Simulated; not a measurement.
# SO2: structure and electronic properties, part 2 of 3

The task, for SO2: find the equilibrium cell, compute bands, density of states and charges and locate the band edges and the effective masses.

DFT r2SCAN, scalar-relativistic, plane waves, PAW. Earlier steps stand in the parts before.

## Step 4: Full relaxation

File input.yaml:

```yaml
crystal:
  lattice:
    - [6.0053872836, 0.0, 0.0]
    - [0.0, 2.9670838186, 3.1104227197]
    - [0.0, -2.9670838186, 3.1104227197]
  atoms:
    - { symbol: S, position: [0.0, -0.0023192295, -0.0023192295] }
    - { symbol: S, position: [0.5, 0.4976807705, 0.4976807705] }
    - { symbol: O, position: [0.1396528077, 0.2704663621, 0.9678528675] }
    - { symbol: O, position: [0.8603471923, 0.9678528675, 0.2704663621] }
    - { symbol: O, position: [0.3603471923, 0.7704663621, 0.4678528675] }
    - { symbol: O, position: [0.6396528077, 0.4678528675, 0.7704663621] }
basis:
  ecutwfc: 500
kpoints:
  mp_grid: { grid: [4, 6, 6] }
hamiltonian:
  xc: r2scan
scf:
  occupations: { method: gaussian, width: 0.02 }
output:
  forces: true
  stress: true
  eigenvalues: true
relax:
  adjacent_minimum: "off"
  f_tol: 0.005
  max_steps: 80
  cell: { stress_tol: 0.05 }
```

The run is started by

```console
$ dft run input.yaml --threads 8 --pin off --max-ram 22528MiB --backend cpu --events-out ev --progress --plain --runs-dir out
```

The log of the run:

```text
Warning: RAYON_NUM_THREADS=8 ignored (pool sized by the plan → 8); use --threads N
Engine: dft, x86_64-unknown-linux-gnu
Pseudopotentials: kind: paw
Pseudopotential: S, paw, valence charge 6, recommended cutoff 500 eV (meta_gga), S.paw
Pseudopotential: O, paw, valence charge 6, recommended cutoff 500 eV (meta_gga), O.paw
Functional definition: r2SCAN
  parameter k0 = 0.174
  parameter k1 = 0.065
  parameter a1 = 4.9479
  exchange = r2scan_x(k0 = k0, k1 = k1, a1 = a1)
  correlation = r2scan_c
Crystal: 6 atoms, lattice volume = 110.846 Å³
Basis set: ecut = 500 eV, 2805 PW (Γ), exchange–correlation on 180×128×128 points (64 copies of the dense FFT grid, shifted against one another)
Bands: 24, of which v1, the nominal top of the filled ones, is band 18 counted from 1 (17 counted from 0)
Symmetry: 4 space group operations
Space group: Aea2 (ITA 41), of the structure as read, at distance tolerance 4.8e-5 Å
k-points: 39 of 144 (time reversal used)
Non-local potential: S, projectors of the file, l = 0: 2, l = 1: 2, l = 2: 2
Non-local potential: O, projectors of the file, l = 0: 2, l = 1: 2, l = 2: 1
PAW form: soft (Blöchl's): semilocal exchange-correlation on the pseudo side does not see the compensation charge
PAW frozen core: S, regenerated for the run's functional (the file was generated under x = pbe(κ = 0.804, μ = 0.2195149727645171), c = pbe(β = 0.06672455060314922))
PAW frozen core: O, regenerated for the run's functional (the file was generated under x = pbe(κ = 0.804, μ = 0.2195149727645171), c = pbe(β = 0.06672455060314922))
PAW one-centre angular grid: S, 302 points (default); XC on 160 Gauss nodes
PAW one-centre angular grid: O, 302 points (default); XC on 160 Gauss nodes
Initial density: superposition of atomic densities (neutral atoms: chi_scale 0, normalization atom), corrected by the library's trained network
Initial wavefunctions: pseudopotential atomic-orbital guess
Functional: x = r2scan, c = r2scan; τ floored in thin density (d = 2e-4 eV/Å³)
SCF iter   1: F=—  HF=-4081.740360 eV  |F-HF|=—  |Δ(HF+E_count)|=         —  Δρ=7.51e-3  dr2=4.46e-2  dr2_τ=6.22e-1  ethr=1.77e-3  ⟨swp⟩=7.1  Hψ=5429  notcnv=0
preconditioner: auto → Resta (q_TF=auto, 2.262 Å⁻¹)  ε∞=3.0  [insulator: Δε(μ)=3.057 eV  Ē_g=14.813 eV  σ=0.020 eV  W_gap=1.00  n_scr=20 (ndim 8)  ℏωp=21.2 eV  f_vac=0.144  D(μ)=0.00/eV (n_scr^D=0)  ε∞_Penn≈3.0]
SCF iter   2: F=—  HF=-4081.800925 eV  |F-HF|=—  |Δ(HF+E_count)|=   6.06e-2  Δρ=4.56e-3  dr2=8.42e-3  dr2_τ=1.51e-3  ethr=1.24e-4  ⟨swp⟩=3.0  Hψ=2122  notcnv=0  defer=70
SCF iter   3: F=—  HF=-4081.796560 eV  |F-HF|=—  |Δ(HF+E_count)|=   4.37e-3  Δρ=1.24e-3  dr2=1.28e-3  dr2_τ=2.80e-4  ethr=2.34e-5  ⟨swp⟩=2.1  Hψ=1552  notcnv=0  defer=70
SCF iter   4: F=—  HF=-4081.796416 eV  |F-HF|=—  |Δ(HF+E_count)|=   1.44e-4  Δρ=3.14e-4  dr2=8.69e-5  dr2_τ=9.56e-6  ethr=3.55e-6  ⟨swp⟩=2.0  Hψ=1534  notcnv=0  defer=70
SCF iter   5: F=—  HF=-4081.796454 eV  |F-HF|=—  |Δ(HF+E_count)|=   3.83e-5  Δρ=1.14e-4  dr2=1.19e-5  dr2_τ=1.37e-6  ethr=2.41e-7  ⟨swp⟩=2.1  Hψ=1515  notcnv=0  defer=70
SCF iter   6: F=—  HF=-4081.796460 eV  |F-HF|=—  |Δ(HF+E_count)|=   5.98e-6  Δρ=2.75e-5  dr2=7.24e-7  dr2_τ=3.33e-8  ethr=3.31e-8  ⟨swp⟩=2.9  Hψ=1615  notcnv=0  defer=70
SCF iter   7: F=-4081.796461 eV  HF=-4081.796461 eV  |F-HF|=1.60e-8  |Δ(HF+E_count)|=   6.84e-7  Δρ=3.64e-6  dr2=1.59e-8  dr2_τ=1.16e-9  ethr=2.78e-10  ⟨swp⟩=10.2  Hψ=4796  notcnv=0
SCF 1 converged in 7 iterations: F = -4081.796461 eV  dr2 = 1.59e-8
relax step   1: F+E_penalty+E_count = -4081.79646092 eV  Δ(F+E_penalty+E_count) = +0.000e0 eV  max|allowed force component| = 8.149e-3 eV/Å  Δτ_max = 0.0000 Å  P = -0.051 GPa  Ω = 110.846 Å³  (7 SCF iters, dr2 threshold 1.00e-7 eV, accepted)
Crystal: 6 atoms, lattice volume = 110.513 Å³
Initial density: handed on by an earlier stage of this run
Initial wavefunctions: those handed on with the density
iter 1 solved again at ethr=3.57e-6 eV; its pass at ethr=3.10e-3 eV (dr2=1.29e-3 eV) is discarded
SCF iter   1: F=—  HF=-4081.794115 eV  |F-HF|=—  |Δ(HF+E_count)|=         —  Δρ=1.87e-3  dr2=1.39e-3  dr2_τ=2.27e-2  ethr=3.57e-6  ⟨swp⟩=2.0  Hψ=4798  notcnv=0
preconditioner: auto → Resta (q_TF=auto, 2.263 Å⁻¹)  ε∞=3.1  [insulator: Δε(μ)=3.025 eV  Ē_g=14.756 eV  σ=0.020 eV  W_gap=1.00  n_scr=20 (ndim 8)  ℏωp=21.2 eV  f_vac=0.150  D(μ)=0.00/eV (n_scr^D=0)  ε∞_Penn≈3.1]
SCF iter   2: F=—  HF=-4081.796798 eV  |F-HF|=—  |Δ(HF+E_count)|=   2.68e-3  Δρ=1.00e-3  dr2=4.53e-4  dr2_τ=2.38e-5  ethr=3.57e-6  ⟨swp⟩=2.0  Hψ=1872  notcnv=0
SCF iter   3: F=—  HF=-4081.796729 eV  |F-HF|=—  |Δ(HF+E_count)|=   6.89e-5  Δρ=3.59e-4  dr2=8.49e-5  dr2_τ=1.53e-5  ethr=1.26e-6  ⟨swp⟩=2.0  Hψ=1483  notcnv=0
SCF iter   4: F=—  HF=-4081.796719 eV  |F-HF|=—  |Δ(HF+E_count)|=   1.06e-5  Δρ=1.34e-4  dr2=8.31e-6  dr2_τ=8.18e-7  ethr=2.36e-7  ⟨swp⟩=2.5  Hψ=1485  notcnv=0
SCF iter   5: F=—  HF=-4081.796723 eV  |F-HF|=—  |Δ(HF+E_count)|=   4.27e-6  Δρ=6.86e-5  dr2=3.82e-6  dr2_τ=3.01e-7  ethr=2.31e-8  ⟨swp⟩=2.0  Hψ=1521  notcnv=0
SCF iter   6: F=—  HF=-4081.796722 eV  |F-HF|=—  |Δ(HF+E_count)|=   6.06e-7  Δρ=2.78e-5  dr2=6.47e-7  dr2_τ=1.16e-8  ethr=1.06e-8  ⟨swp⟩=2.0  Hψ=1498  notcnv=0
SCF iter   7: F=—  HF=-4081.796722 eV  |F-HF|=—  |Δ(HF+E_count)|=   2.21e-7  Δρ=4.98e-6  dr2=2.21e-8  dr2_τ=4.89e-10  ethr=1.80e-9  ⟨swp⟩=3.0  Hψ=1571  notcnv=0
SCF iter   8: F=-4081.796722 eV  HF=-4081.796722 eV  |F-HF|=3.43e-10  |Δ(HF+E_count)|=   7.31e-9  Δρ=9.92e-7  dr2=7.99e-10  dr2_τ=3.69e-11  ethr=4.15e-11  ⟨swp⟩=4.0  Hψ=3196  notcnv=0
SCF 2 converged in 8 iterations: F = -4081.796722 eV  dr2 = 7.99e-10
relax step   2: F+E_penalty+E_count = -4081.79672210 eV  Δ(F+E_penalty+E_count) = -2.612e-4 eV  max|allowed force component| = 6.370e-3 eV/Å  Δτ_max = 0.0116 Å  P = -0.029 GPa  Ω = 110.513 Å³  energy of the carried Pulay correction = +1.073e-4 eV  (8 SCF iters, dr2 threshold 1.50e-8 eV, accepted)
Crystal: 6 atoms, lattice volume = 110.337 Å³
iter 1 solved again at ethr=8.19e-8 eV; its pass at ethr=3.10e-3 eV (dr2=2.95e-5 eV) is discarded
SCF iter   1: F=—  HF=-4081.796701 eV  |F-HF|=—  |Δ(HF+E_count)|=         —  Δρ=1.87e-4  dr2=2.60e-5  dr2_τ=2.02e-4  ethr=8.19e-8  ⟨swp⟩=2.1  Hψ=4797  notcnv=0
preconditioner: auto → Resta (q_TF=auto, 2.264 Å⁻¹)  ε∞=3.1  [insulator: Δε(μ)=3.021 eV  Ē_g=14.757 eV  σ=0.020 eV  W_gap=1.00  n_scr=20 (ndim 8)  ℏωp=21.2 eV  f_vac=0.150  D(μ)=0.00/eV (n_scr^D=0)  ε∞_Penn≈3.1]
SCF iter   2: F=—  HF=-4081.796799 eV  |F-HF|=—  |Δ(HF+E_count)|=   9.80e-5  Δρ=9.71e-5  dr2=3.65e-6  dr2_τ=8.94e-7  ethr=7.22e-8  ⟨swp⟩=2.0  Hψ=1769  notcnv=0
SCF iter   3: F=—  HF=-4081.796797 eV  |F-HF|=—  |Δ(HF+E_count)|=   1.68e-6  Δρ=3.88e-5  dr2=8.10e-7  dr2_τ=6.18e-8  ethr=1.01e-8  ⟨swp⟩=2.0  Hψ=1482  notcnv=0
SCF iter   4: F=—  HF=-4081.796797 eV  |F-HF|=—  |Δ(HF+E_count)|=   1.46e-7  Δρ=6.39e-6  dr2=2.78e-8  dr2_τ=1.88e-9  ethr=2.25e-9  ⟨swp⟩=3.0  Hψ=1735  notcnv=0
SCF iter   5: F=-4081.796797 eV  HF=-4081.796797 eV  |F-HF|=1.39e-10  |Δ(HF+E_count)|=   2.75e-8  Δρ=1.87e-6  dr2=4.31e-9  dr2_τ=3.93e-10  ethr=1.75e-11  ⟨swp⟩=5.3  Hψ=3881  notcnv=0
SCF 3 converged in 5 iterations: F = -4081.796797 eV  dr2 = 4.31e-9
relax step   3: F+E_penalty+E_count = -4081.79679709 eV  Δ(F+E_penalty+E_count) = -7.499e-5 eV  max|allowed force component| = 7.948e-3 eV/Å  Δτ_max = 0.0010 Å  P = -0.007 GPa  Ω = 110.337 Å³  energy of the carried Pulay correction = +1.643e-4 eV  (5 SCF iters, dr2 threshold 6.29e-9 eV, accepted)
Crystal: 6 atoms, lattice volume = 110.233 Å³
iter 1 solved again at ethr=3.82e-6 eV; its pass at ethr=3.10e-3 eV (dr2=1.38e-3 eV) is discarded
SCF iter   1: F=—  HF=-4081.793364 eV  |F-HF|=—  |Δ(HF+E_count)|=         —  Δρ=1.42e-3  dr2=1.40e-3  dr2_τ=2.76e-3  ethr=3.82e-6  ⟨swp⟩=3.2  Hψ=5509  notcnv=0
preconditioner: auto → Resta (q_TF=auto, 2.264 Å⁻¹)  ε∞=3.1  [insulator: Δε(μ)=2.987 eV  Ē_g=14.688 eV  σ=0.020 eV  W_gap=1.00  n_scr=20 (ndim 8)  ℏωp=21.2 eV  f_vac=0.149  D(μ)=0.00/eV (n_scr^D=0)  ε∞_Penn≈3.1]
SCF iter   2: F=—  HF=-4081.793331 eV  |F-HF|=—  |Δ(HF+E_count)|=   3.28e-5  Δρ=7.43e-4  dr2=3.60e-4  dr2_τ=1.48e-5  ethr=3.82e-6  ⟨swp⟩=3.0  Hψ=1866  notcnv=0
SCF iter   3: F=—  HF=-4081.793268 eV  |F-HF|=—  |Δ(HF+E_count)|=   6.31e-5  Δρ=1.94e-4  dr2=3.20e-5  dr2_τ=5.56e-6  ethr=1.00e-6  ⟨swp⟩=2.8  Hψ=1502  notcnv=0
SCF iter   4: F=—  HF=-4081.793263 eV  |F-HF|=—  |Δ(HF+E_count)|=   5.07e-6  Δρ=5.97e-5  dr2=3.49e-6  dr2_τ=3.01e-7  ethr=8.88e-8  ⟨swp⟩=2.0  Hψ=1555  notcnv=0
SCF iter   5: F=—  HF=-4081.793264 eV  |F-HF|=—  |Δ(HF+E_count)|=   8.69e-7  Δρ=1.47e-5  dr2=2.90e-7  dr2_τ=3.25e-8  ethr=9.69e-9  ⟨swp⟩=2.6  Hψ=1683  notcnv=0
SCF iter   6: F=—  HF=-4081.793264 eV  |F-HF|=—  |Δ(HF+E_count)|=   3.40e-7  Δρ=5.05e-6  dr2=2.29e-8  dr2_τ=1.02e-9  ethr=8.05e-10  ⟨swp⟩=2.0  Hψ=1482  notcnv=0
SCF iter   7: F=-4081.793264 eV  HF=-4081.793264 eV  |F-HF|=9.76e-10  |Δ(HF+E_count)|=   3.52e-8  Δρ=5.02e-7  dr2=3.82e-10  dr2_τ=1.52e-11  ethr=1.10e-11  ⟨swp⟩=5.0  Hψ=3683  notcnv=0
SCF 4 converged in 7 iterations: F = -4081.793264 eV  dr2 = 3.82e-10
relax step   4: F+E_penalty+E_count = -4081.79326403 eV  Δ(F+E_penalty+E_count) = +3.533e-3 eV  max|allowed force component| = 3.896e-1 eV/Å  Δτ_max = 0.0072 Å  P = -0.691 GPa  Ω = 110.233 Å³  energy of the carried Pulay correction = +1.977e-4 eV  (7 SCF iters, dr2 threshold 3.95e-9 eV, rejected (line search))
Crystal: 6 atoms, lattice volume = 110.273 Å³
iter 1 solved again at ethr=3.62e-6 eV; its pass at ethr=3.10e-3 eV (dr2=1.30e-3 eV) is discarded
SCF iter   1: F=—  HF=-4081.796817 eV  |F-HF|=—  |Δ(HF+E_count)|=         —  Δρ=1.40e-3  dr2=1.33e-3  dr2_τ=2.67e-3  ethr=3.62e-6  ⟨swp⟩=3.0  Hψ=5455  notcnv=0
preconditioner: auto → Resta (q_TF=auto, 2.264 Å⁻¹)  ε∞=3.1  [insulator: Δε(μ)=3.029 eV  Ē_g=14.754 eV  σ=0.020 eV  W_gap=1.00  n_scr=20 (ndim 8)  ℏωp=21.2 eV  f_vac=0.150  D(μ)=0.00/eV (n_scr^D=0)  ε∞_Penn≈3.1]
SCF iter   2: F=—  HF=-4081.796889 eV  |F-HF|=—  |Δ(HF+E_count)|=   7.15e-5  Δρ=7.16e-4  dr2=3.38e-4  dr2_τ=1.27e-5  ethr=3.62e-6  ⟨swp⟩=3.0  Hψ=1870  notcnv=0
SCF iter   3: F=—  HF=-4081.796823 eV  |F-HF|=—  |Δ(HF+E_count)|=   6.53e-5  Δρ=1.13e-4  dr2=1.07e-5  dr2_τ=1.61e-6  ethr=9.39e-7  ⟨swp⟩=2.6  Hψ=1496  notcnv=0
SCF iter   4: F=—  HF=-4081.796826 eV  |F-HF|=—  |Δ(HF+E_count)|=   2.83e-6  Δρ=6.68e-5  dr2=4.11e-6  dr2_τ=5.54e-7  ethr=2.96e-8  ⟨swp⟩=2.0  Hψ=1628  notcnv=0
SCF iter   5: F=—  HF=-4081.796826 eV  |F-HF|=—  |Δ(HF+E_count)|=   8.30e-8  Δρ=1.41e-5  dr2=2.74e-7  dr2_τ=3.30e-8  ethr=1.14e-8  ⟨swp⟩=2.2  Hψ=1440  notcnv=0
SCF iter   6: F=—  HF=-4081.796826 eV  |F-HF|=—  |Δ(HF+E_count)|=   1.72e-7  Δρ=4.08e-6  dr2=1.55e-8  dr2_τ=7.16e-10  ethr=7.61e-10  ⟨swp⟩=2.1  Hψ=1460  notcnv=0
SCF iter   7: F=—  HF=-4081.796826 eV  |F-HF|=—  |Δ(HF+E_count)|=   2.86e-8  Δρ=5.34e-7  dr2=4.11e-10  dr2_τ=1.77e-11  ethr=4.32e-11  ⟨swp⟩=2.0  Hψ=1483  notcnv=0
SCF iter   8: F=-4081.796826 eV  HF=-4081.796826 eV  |F-HF|=3.77e-11  |Δ(HF+E_count)|=   1.03e-9  Δρ=1.17e-7  dr2=1.89e-11  dr2_τ=9.23e-13  ethr=1.00e-12  ⟨swp⟩=5.0  Hψ=3650  notcnv=0
SCF 5 converged in 8 iterations: F = -4081.796826 eV  dr2 = 1.89e-11
relax step   5: F+E_penalty+E_count = -4081.79682625 eV  Δ(F+E_penalty+E_count) = -2.917e-5 eV  max|allowed force component| = 3.044e-4 eV/Å  Δτ_max = 0.0003 Å  P = +0.002 GPa  Ω = 110.273 Å³  energy of the carried Pulay correction = +1.849e-4 eV  (8 SCF iters, accepted)
Initial wavefunctions: pseudopotential atomic-orbital guess (no wavefunctions were taken with the density)
iter 1 solved again at ethr=1.01e-6 eV; its pass at ethr=3.10e-3 eV (dr2=3.63e-4 eV) is discarded
SCF iter   1: F=—  HF=-4081.796630 eV  |F-HF|=—  |Δ(HF+E_count)|=         —  Δρ=1.29e-5  dr2=1.76e-8  dr2_τ=7.74e-8  ethr=1.01e-6  ⟨swp⟩=3.7  Hψ=8105  notcnv=0
eigensolver tolerance schedule: the retry pair's looser diagonalisation over-reported the residual by 20619.05 of it (diagonalisation noise at an unbounded share of the residual, at the tolerance the schedule requests for it); recorded, not acted on — ethr = c·dr2/N_el stays at c = 1.0e-1
preconditioner: auto → Resta (q_TF=auto, 2.264 Å⁻¹)  ε∞=3.1  [insulator: Δε(μ)=3.020 eV  Ē_g=14.755 eV  σ=0.020 eV  W_gap=1.00  n_scr=20 (ndim 8)  ℏωp=21.2 eV  f_vac=0.150  D(μ)=0.00/eV (n_scr^D=0)  ε∞_Penn≈3.1]
SCF iter   2: F=—  HF=-4081.796630 eV  |F-HF|=—  |Δ(HF+E_count)|=   4.93e-7  Δρ=6.93e-6  dr2=5.51e-9  dr2_τ=6.40e-9  ethr=4.89e-11  ⟨swp⟩=3.5  Hψ=2282  notcnv=0
SCF iter   3: F=—  HF=-4081.796630 eV  |F-HF|=—  |Δ(HF+E_count)|=   1.50e-8  Δρ=1.64e-6  dr2=1.75e-9  dr2_τ=4.32e-10  ethr=1.53e-11  ⟨swp⟩=2.0  Hψ=1607  notcnv=0
SCF iter   4: F=-4081.796630 eV  HF=-4081.796630 eV  |F-HF|=9.55e-12  |Δ(HF+E_count)|=  8.05e-11  Δρ=2.23e-7  dr2=3.46e-11  dr2_τ=1.36e-11  ethr=1.00e-12  ⟨swp⟩=4.0  Hψ=4157  notcnv=0
SCF 6 converged in 4 iterations: F = -4081.796630 eV  dr2 = 3.46e-11
relax step   6: F+E_penalty+E_count = -4081.79662979 eV  Δ(F+E_penalty+E_count) = +1.965e-4 eV  max|allowed force component| = 3.512e-4 eV/Å  Δτ_max = 0.0000 Å  P = +0.003 GPa  Ω = 110.273 Å³  stress off target by 6.22e-3 GPa  SCF on the basis re-selected at this cell (its energy is not comparable with the rows above)  (4 SCF iters)
basis re-selected at this cell: Δ(F+E_penalty+E_count) = +1.965e-4 eV, ΔP = +0.002 GPa vs the last step (what re-selecting the basis moved, of the pressure what is left beyond the Pulay correction that the steps carried, after the strain that the cell walked since its last selection, with what the two solves' SCF thresholds leave and, on support functions, any second-order correction that the steps lacked; it is no measure of the basis error at this ecutwfc). This SCF's stress stands 6.22e-3 GPa from its target on what of the cell is left free (relax.cell.stress_tol is 5.00e-2 GPa) and its largest allowed force component is 3.51e-4 eV/Å (relax.f_tol is 5.00e-3 eV/Å): within both
SCF converged after 4 iterations
Free energy (F): -4081.796630 eV
Harris-Foulkes:  -4081.796630 eV  (|F-HF|=9.55e-12)
Internal energy: -4081.796630 eV  (E = F + TS)
E sigma→0 (E₀):  -4081.796630 eV
Fermi energy:    1.161678 eV
--- Per-component energies (eV) ---
  E_band       = -292.482599
  E_kinetic    = 917.961769
  E_local      = -2452.705823  (includes V_loc(G=0)·N_el)
  E_nonlocal   = 247.761282
  E_hartree    = 860.831576
  E_xc         = -470.580297
  E_vxc        = -608.036626  (∫ρ·V_xc dr)
  E_paw        = -1859.286038  (= ΣΔE_a)
  E_vpaw       = -158.863991  (= ΣTr[D̂ρ^β])
  E_aug_tail   = 0.003926  (compensation charges beyond the density's cutoff)
  E_vtau       = 39.733588  (kinetic-family band-sum trace: ∫τ·v_τ [+ j·A + Jᵃ·Aᵃ] dr)
  E_ewald      = -1325.435728
  E_core_change = -0.347297  (= ΣΔE_core)
  E_smearing   = -0.000000  (= −TS)
  E_closure    = -0.000000  (closes the sum)
  Σ components = -4081.796630   (vs F -4081.796630, Δ=0.00e0)
--- Forces (eV/Å), atoms counted from 1 ---
  atom   1  S      0.00000000     0.00000000    -0.00032681
  atom   2  S      0.00000000     0.00000000    -0.00032681
  atom   3  O      0.00031047     0.00035120     0.00015672
  atom   4  O     -0.00031047    -0.00035120     0.00015672
  atom   5  O     -0.00031047     0.00035120     0.00015672
  atom   6  O      0.00031047    -0.00035120     0.00015672
  max |Σ_I F_I| component: 2.67e-5 eV/Å
--- Stress (GPa, compression-positive) ---
        0.003466       0.000000       0.000000
        0.000000       0.006217       0.000000
        0.000000       0.000000       0.000705
  P = ⅓ Tr σ = 0.0035 GPa (0.035 kbar)
--- Band table (eV; the first three rows and the last of 39) ---
  k-point 0: bands = ["-22.9695", "-22.7690", "-20.3678", "-20.3079", "-9.2556", "-8.7072", "-5.8138", "-5.6580", "-5.2391", "-5.1024", "-4.9550", "-4.7749", "-2.7925", "-2.0045", "-1.7920", "-1.5683", "-1.5189", "-0.9957", "2.6718", "3.0469", "7.3057", "8.2862", "9.1531", "9.9817"]
  k-point 1: bands = ["-22.9502", "-22.7759", "-20.3663", "-20.3150", "-9.2827", "-8.8233", "-5.7672", "-5.6425", "-5.3205", "-5.2358", "-4.8580", "-4.7084", "-2.6834", "-2.0379", "-1.7964", "-1.6710", "-1.3168", "-0.9590", "2.7706", "3.0697", "7.3641", "8.3345", "8.9606", "9.8268"]
  k-point 2: bands = ["-22.9012", "-22.7998", "-20.3609", "-20.3320", "-9.3133", "-9.0637", "-5.6893", "-5.6245", "-5.4051", "-5.3726", "-4.7600", "-4.6628", "-2.4717", "-2.1392", "-1.7958", "-1.7289", "-1.0537", "-0.8903", "3.0097", "3.1483", "7.5673", "8.4685", "8.4691", "9.2741"]
  k-point 38: bands = ["-22.8172", "-22.8172", "-20.3618", "-20.3618", "-9.4694", "-9.4694", "-5.7868", "-5.7868", "-5.2240", "-5.2240", "-4.8358", "-4.8358", "-2.2923", "-2.2923", "-1.6396", "-1.6396", "-0.5042", "-0.5042", "3.4660", "3.4660", "7.7387", "7.7387", "8.4241", "8.4241"]
--- Relaxed structure (5 steps of the walk, 4 accepted, 1 SCFs on fresh bases) ---
  F+E_penalty+E_count = -4081.79662979 eV   max|allowed force component| = 3.512e-4 eV/Å   (the final SCF, on the basis selected at the relaxed cell)
  cell:  # Å, volume = 110.2728 Å³
    - [5.990408473789533, 0.0, 0.0]
    - [0.0, 2.96161925172517, 3.1077989516413624]
    - [0.0, -2.96161925172517, 3.1077989516413624]
  atoms:
    - { symbol: S, position: [3.008971004657579e-21, -0.002471608766105215, -0.002471608766105215] }
    - { symbol: S, position: [0.5, 0.49752839123389464, 0.49752839123389464] }
    - { symbol: O, position: [0.14133967499162683, 0.2694205211798044, 0.9690510876863008] }
    - { symbol: O, position: [0.8586603250083731, 0.9690510876863008, 0.2694205211798044] }
    - { symbol: O, position: [0.3586603250083733, 0.7694205211798043, 0.46905108768630066] }
    - { symbol: O, position: [0.6413396749916268, 0.46905108768630066, 0.7694205211798043] }
```

Run time: 19 s. Hardware: 8 threads of an x86-64 CPU, shared host; peak memory 0.78 GiB.

Step by step:

```csv
step,E - E(step 1) (eV/cell),largest force component (eV/Å),pressure (GPa),volume (Å³)
1,0.0000,0.0081,-0.05,110.85
2,-0.0003,0.0064,-0.03,110.51
3,-0.0003,0.0079,-0.01,110.34
4,0.0032,0.3896,-0.69,110.23
5,-0.0004,0.0003,0.00,110.27
6,-0.0002,0.0004,0.00,110.27
```

Step 1 is the start. Step 6 repeats the geometry before it on a plane-wave basis chosen anew for that cell, so its energy need not be comparable with the rows above. Step 4 was tried and not accepted.

Lengths and angles in the start's conventional setting:

|  | before | after | change |
| --- | --- | --- | --- |
| a (Å) | 6.005 | 5.990 | -0.2 % |
| b (Å) | 5.934 | 5.923 | -0.2 % |
| c (Å) | 6.221 | 6.216 | -0.1 % |
| volume (Å³/atom) | 18.47 | 18.38 | -0.5 % |
| shortest distance (Å) | 1.442 | 1.442 | 0.0 % |
| space group (0.01 Å) | Aea2 | Aea2 | same |

Forces and stress were held to the start's 4 operations: a distortion of lower symmetry was not tested.

(Continued in part 3 of 3.)
